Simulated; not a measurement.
# Al3Ru2: how settings move the results

This session on Al3Ru2 sets out to sweep the SCF method.

Method: DFT PBEsol, scalar-relativistic, plane waves, PAW.

3 further runs of the same task are left out: 2 that didn't finish, 1 set aside as unsound or not needed. Runs told in other sessions of the task aren't counted.

**1. Starting point**

It takes space group I4/mmm (No. 139, tetragonal). The conventional cell has a = 3.078 Å, b = 3.078 Å, c = 14.286 Å, α = 90.00°, β = 90.00°, γ = 90.00°. Al (site symmetry 4/mmm) has 8 Ru at 2.65 Å and 2 Al at 2.77 Å in its first shell of neighbours. Al (site symmetry 4mm) has 5 Ru at 2.51 to 2.86 Å and 5 Al at 2.70 to 2.77 Å in its first shell of neighbours. Ru (site symmetry 4mm) has 9 Al at 2.51 to 2.86 Å in its first shell of neighbours.

Structure file:

```cif
data_structure
_symmetry_space_group_name_H-M 'P 1'
_symmetry_Int_Tables_number 1
_cell_length_a 7.4673
_cell_length_b 7.4673
_cell_length_c 7.4673
_cell_angle_alpha 156.214
_cell_angle_beta 156.214
_cell_angle_gamma 33.889
_cell_volume 67.67
loop_
_atom_site_label
_atom_site_type_symbol
_atom_site_fract_x
_atom_site_fract_y
_atom_site_fract_z
_atom_site_occupancy
Al1 Al 0.00000 0.00000 0.00000 1
Al2 Al 0.80618 0.80618 0.00000 1
Al3 Al 0.19382 0.19382 0.00000 1
Ru1 Ru 0.60587 0.60587 0.00000 1
Ru2 Ru 0.39413 0.39413 0.00000 1
```

Source of the structure: the Materials Project (structure only). It is taken as it stands there.

**2. The base input**

input.yaml

```yaml
crystal:
  lattice:
    - [-1.538900875, 1.538900875, 7.14310203]
    - [1.538900875, -1.538900875, 7.14310203]
    - [1.538900875, 1.538900875, -7.14310203]
  atoms:
    - { symbol: Al, position: [0.0, 0.0, 0.0] }
    - { symbol: Al, position: [0.80618462, 0.80618462, 0.0] }
    - { symbol: Al, position: [0.19381538, 0.19381538, 0.0] }
    - { symbol: Ru, position: [0.60586857, 0.60586857, 0.0] }
    - { symbol: Ru, position: [0.39413143, 0.39413143, 0.0] }
basis:
  ecutwfc: 420
kpoints:
  mp_grid: { grid: [16, 16, 16] }
hamiltonian:
  xc: pbesol
scf:
  occupations: { method: gaussian, width: 0.1 }
output:
  forces: true
  stress: true
  eigenvalues: true
  populations: true
```

It was run beforehand and gave: -2642.0028 eV/atom at zero smearing, pressure -1.03 GPa, largest force 0.032 eV/Å, no gap on the mesh, in 6 SCF cycles and 30 s.

**3. SCF method set to broyden**

Changes to input.yaml since step 2:

```diff
@@ -19,2 +19,6 @@
   occupations: { method: gaussian, width: 0.1 }
+  mixing: { algorithm: broyden }
+  max_iter: 120
+  lower_state_search: "off"
+  initial_density: { chi_scale: 0, normalization: atom }
 output:
@@ -23,2 +27 @@
   eigenvalues: true
-  populations: true
```

On the command line:

```console
$ dft run input.yaml --threads 1 --pin off --max-ram 2560MiB --backend cpu --events-out ev --progress --plain --runs-dir out
```

The program printed (excerpt; [...] marks lines left out):

```text
Warning: RAYON_NUM_THREADS=1 ignored (pool sized by the plan → 1); use --threads N
[...]
Pseudopotentials: kind: paw
Pseudopotential: Al, paw, valence charge 3, recommended cutoff 420 eV (normal), Al.paw
Pseudopotential: Ru, paw, valence charge 16, recommended cutoff 420 eV (normal), Ru.paw
Functional definition: PBEsol
[...]
Crystal: 5 atoms, lattice volume = 67.666 Å³
Basis set: ecut = 420 eV, 1331 PW (Γ), FFT grids on a1+a3, a2+a3, a3, exchange–correlation on 48×48×100 points (8 copies of the dense FFT grid, shifted against one another)
Bands: 26, of which v1, the nominal top of the filled ones, is band 21 counted from 1 (20 counted from 0)
Symmetry: 16 space group operations
Space group: I4/mmm (ITA 139), of the structure as read, at distance tolerance 4.1e-5 Å
k-points: 349 of 4096
[...]
SCF iter   1: F=—  HF=-13211.672579 eV  |F-HF|=—  |Δ(HF+E_count)|=         —  Δρ=9.76e-2  dr2=7.20e0  ethr=3.10e-3  ⟨swp⟩=6.6  Hψ=41799  notcnv=0
[...]
SCF iter   9: F=-13210.016878 eV  HF=-13210.016878 eV  |F-HF|=2.14e-8  |Δ(HF+E_count)|=   8.90e-8  Δρ=7.22e-6  dr2=3.02e-8  ethr=2.44e-10  ⟨swp⟩=4.7  Hψ=35681  notcnv=0
[...]
SCF converged after 9 iterations
Stability not checked: this state was not tested for a lower state beside it, because the mixer in use, unlike msr1, does not test its closes by its own steps (another_mixer; see scf.mixing.algorithm and scf.lower_state_search)
Free energy (F): -13210.016878 eV
[...]
E sigma→0 (E₀):  -13210.013787 eV
Entropy (-TS):   -0.006181 eV (-1.236 meV/atom)
Fermi energy:    14.641584 eV
[...]
--- Forces (eV/Å), atoms counted from 1 ---
  atom   1  Al    -0.00000000     0.00000000     0.00000000
  atom   2  Al     0.00000000     0.00000000     0.03160740
  atom   3  Al     0.00000000     0.00000000    -0.03160740
  atom   4  Ru     0.00000000     0.00000000    -0.02939990
  atom   5  Ru     0.00000000     0.00000000     0.02939990
[...]
--- Stress (GPa, compression-positive) ---
       -0.919917       0.000000       0.000000
        0.000000      -0.919917      -0.000000
        0.000000       0.000000      -1.238535
  P = ⅓ Tr σ = -1.0261 GPa (-10.261 kbar)
--- Band table (eV; the first three rows and the last of 349) ---
  k-point 0: bands = ["-57.1500", "-57.1433", "-27.2395", "-27.1743", "-27.1743", "-27.1665", "-27.1665", "-27.1456", "4.3106", "7.2533", "7.4617", "10.9313", "11.1817", "11.4426", "13.1520", "13.2747", "13.2747", "13.7899", "13.7899", "14.4248", "14.5621", "17.9952", "19.2798", [...]
[...]
```

Run time: 30 s. Hardware: 1 thread of Arm Neoverse V2, shared host; peak memory 0.64 GiB.

Result: -2642.0028 eV/atom at zero smearing, pressure -1.03 GPa, largest force 0.032 eV/Å and no gap on the mesh.

**4. SCF method: msr1**

Changes to input.yaml since step 3:

```diff
@@ -19,3 +19,3 @@
   occupations: { method: gaussian, width: 0.1 }
-  mixing: { algorithm: broyden }
+  mixing: { algorithm: msr1 }
   max_iter: 120
```

On the command line:

```console
$ dft run input.yaml --threads 1 --pin off --max-ram 2560MiB --backend cpu --events-out ev --progress --plain --runs-dir out
```

The program printed (excerpt; [...] marks lines left out):

```text
Warning: RAYON_NUM_THREADS=1 ignored (pool sized by the plan → 1); use --threads N
[...]
[... 4 set-up lines as earlier in the session ...]
[...]
Crystal: 5 atoms, lattice volume = 67.666 Å³
Basis set: ecut = 420 eV, 1331 PW (Γ), FFT grids on a1+a3, a2+a3, a3, exchange–correlation on 48×48×100 points (8 copies of the dense FFT grid, shifted against one another)
Bands: 26, of which v1, the nominal top of the filled ones, is band 21 counted from 1 (20 counted from 0)
[... 2 set-up lines as earlier in the session ...]
k-points: 349 of 4096
[...]
SCF iter   1: F=—  HF=-13211.672606 eV  |F-HF|=—  |Δ(HF+E_count)|=         —  Δρ=9.76e-2  dr2=7.20e0  ethr=3.10e-3  ⟨swp⟩=6.6  Hψ=41799  notcnv=0
[...]
SCF iter   8: F=-13210.016878 eV  HF=-13210.016878 eV  |F-HF|=8.38e-9  |Δ(HF+E_count)|=   8.05e-8  Δρ=5.12e-6  dr2=1.38e-8  ethr=2.44e-10  ⟨swp⟩=9.3  Hψ=41997  notcnv=0
[...]
SCF converged after 8 iterations
Free energy (F): -13210.016878 eV
[...]
E sigma→0 (E₀):  -13210.013787 eV
Entropy (-TS):   -0.006181 eV (-1.236 meV/atom)
Fermi energy:    14.641562 eV
[...]
--- Forces (eV/Å), atoms counted from 1 ---
  atom   1  Al    -0.00000000     0.00000000     0.00000000
  atom   2  Al     0.00000000     0.00000000     0.03164493
  atom   3  Al     0.00000000     0.00000000    -0.03164493
  atom   4  Ru     0.00000000    -0.00000000    -0.02946925
  atom   5  Ru     0.00000000     0.00000000     0.02946925
[...]
--- Stress (GPa, compression-positive) ---
       -0.919962       0.000000      -0.000000
        0.000000      -0.919962       0.000000
        0.000000      -0.000000      -1.238283
  P = ⅓ Tr σ = -1.0261 GPa (-10.261 kbar)
--- Band table (eV; the first three rows and the last of 349) ---
[... band rows left out ...]
[...]
```

Run time: 26 s. Hardware: 1 thread of Arm Neoverse V2, shared host; peak memory 0.64 GiB.

Result: -2642.0028 eV/atom at zero smearing, pressure -1.03 GPa, largest force 0.032 eV/Å and no gap on the mesh.

**5. SCF method: direct-min**

Changes to input.yaml since step 4:

```diff
@@ -19,6 +19,3 @@
   occupations: { method: gaussian, width: 0.1 }
-  mixing: { algorithm: msr1 }
-  max_iter: 120
-  lower_state_search: "off"
-  initial_density: { chi_scale: 0, normalization: atom }
+  algorithm: direct_min
 output:
```

On the command line:

```console
$ dft run input.yaml --threads 1 --pin off --max-ram 2560MiB --backend cpu --events-out ev --progress --plain --runs-dir out
```

The program printed (excerpt; [...] marks lines left out):

```text
Warning: RAYON_NUM_THREADS=1 ignored (pool sized by the plan → 1); use --threads N
[...]
[... 4 set-up lines as earlier in the session ...]
[...]
Crystal: 5 atoms, lattice volume = 67.666 Å³
Basis set: ecut = 420 eV, 1331 PW (Γ), FFT grids on a1+a3, a2+a3, a3, exchange–correlation on 48×48×100 points (8 copies of the dense FFT grid, shifted against one another)
Bands: 26, of which v1, the nominal top of the filled ones, is band 21 counted from 1 (20 counted from 0)
[... 2 set-up lines as earlier in the session ...]
k-points: 349 of 4096
[...]
SCF converged after 6 iterations
Stability not checked: this state was not tested for a lower state beside it, because a direct minimisation reached the state, and no test of it is asked (direct_minimisation; see scf.lower_state_search)
Free energy (F): -13210.016878 eV
[...]
E sigma→0 (E₀):  -13210.013787 eV
Entropy (-TS):   -0.006181 eV (-1.236 meV/atom)
Fermi energy:    14.641602 eV
[...]
--- Forces (eV/Å), atoms counted from 1 ---
  atom   1  Al    -0.00000000     0.00000000     0.00000000
  atom   2  Al    -0.00000000    -0.00000000     0.03172962
  atom   3  Al    -0.00000000    -0.00000000    -0.03172962
  atom   4  Ru     0.00000000     0.00000000    -0.02956961
  atom   5  Ru     0.00000000     0.00000000     0.02956961
[...]
--- Stress (GPa, compression-positive) ---
       -0.919989       0.000000       0.000000
        0.000000      -0.919989       0.000000
        0.000000       0.000000      -1.237582
  P = ⅓ Tr σ = -1.0259 GPa (-10.259 kbar)
--- Band table (eV; the first three rows and the last of 349) ---
[... band rows left out ...]
[...]
```

Wall time 1.7 min (1 thread of Arm Neoverse V2, shared host); peak memory 1.4 GiB.

Result: -2642.0028 eV/atom at zero smearing, pressure -1.03 GPa, largest force 0.032 eV/Å and no gap on the mesh.

**6. SCF method: davidson**

Changes to input.yaml since step 5:

```diff
@@ -19,3 +19,3 @@
   occupations: { method: gaussian, width: 0.1 }
-  algorithm: direct_min
+  eigensolver: { kind: davidson }
 output:
```

On the command line:

```console
$ dft run input.yaml --threads 1 --pin off --max-ram 2560MiB --backend cpu --events-out ev --progress --plain --runs-dir out
```

The program printed (excerpt; [...] marks lines left out):

```text
Warning: RAYON_NUM_THREADS=1 ignored (pool sized by the plan → 1); use --threads N
[...]
[... 4 set-up lines as earlier in the session ...]
[...]
Crystal: 5 atoms, lattice volume = 67.666 Å³
Basis set: ecut = 420 eV, 1331 PW (Γ), FFT grids on a1+a3, a2+a3, a3, exchange–correlation on 48×48×100 points (8 copies of the dense FFT grid, shifted against one another)
Bands: 26, of which v1, the nominal top of the filled ones, is band 21 counted from 1 (20 counted from 0)
[... 2 set-up lines as earlier in the session ...]
k-points: 349 of 4096
[...]
the search or the solves at the SCF's close seem to have found levels that the self-consistency loop had missed (the run counts 8). By its estimate they hold under 1e-12 electrons; where the run keeps them, the occupations were computed again with them
[...]
SCF converged after 6 iterations
Free energy (F): -13210.016877 eV
[...]
E sigma→0 (E₀):  -13210.013787 eV
Entropy (-TS):   -0.006181 eV (-1.236 meV/atom)
Fermi energy:    14.641545 eV
[...]
--- Forces (eV/Å), atoms counted from 1 ---
  atom   1  Al    -0.00000000     0.00000000    -0.00000000
  atom   2  Al    -0.00000000     0.00000000     0.03169879
  atom   3  Al    -0.00000000    -0.00000000    -0.03169879
  atom   4  Ru     0.00000000    -0.00000000    -0.02926690
  atom   5  Ru     0.00000000    -0.00000000     0.02926690
[...]
--- Stress (GPa, compression-positive) ---
       -0.919870       0.000000       0.000000
        0.000000      -0.919870      -0.000000
        0.000000      -0.000000      -1.237869
  P = ⅓ Tr σ = -1.0259 GPa (-10.259 kbar)
--- Band table (eV; the first three rows and the last of 349) ---
[... band rows left out ...]
[...]
```

Run time: 33 s. Hardware: 1 thread of Arm Neoverse V2, shared host; peak memory 0.56 GiB.

Result: -2642.0028 eV/atom at zero smearing, pressure -1.03 GPa, largest force 0.032 eV/Å and no gap on the mesh.

**7. What the SCF method changes**

Broyden and MSR1 are mixers and start from plain atomic densities here; direct minimisation and the Davidson eigensolver start from the program's default start, so the two pairs are not like for like.

```
SCF method  converged  SCF cycles  energy above the lowest (meV/atom)  CPU time
   broyden        yes           9                                0.00      30 s
      msr1        yes           8                                0.00      26 s
direct-min        yes           6                                0.00   1.7 min
  davidson        yes           6                                0.00      33 s
```

Times: CPU seconds on a shared machine, a rough guide.

Residual dr2 (eV) at cycles 1, 3, 5 and 9:

| SCF method | 1 | 3 | 5 | 9 |
| --- | --- | --- | --- | --- |
| broyden | 7.2e+00 | 2.6e-01 | 7.7e-04 | 3.0e-08 |
| msr1 | 7.2e+00 | 2.4e-01 | 7.2e-05 | done |
| direct-min | 2.4e-02 | 3.2e-03 | 4.4e-07 | done |
| davidson | 2.4e-02 | 1.8e-04 | 8.6e-07 | done |

**8. Outcome**

| quantity | value |
| --- | --- |
| fewest cycles, SCF method | 6 with direct-min and davidson |

What this shows: For the SCF method, the fewest cycles, 6, come with direct-min and davidson; the most, 9, with broyden. Cycles differ in cost: the least time, 26 s, goes to msr1, and the two pairs had different starts. The converged energies agree, as they must where the state is the same.
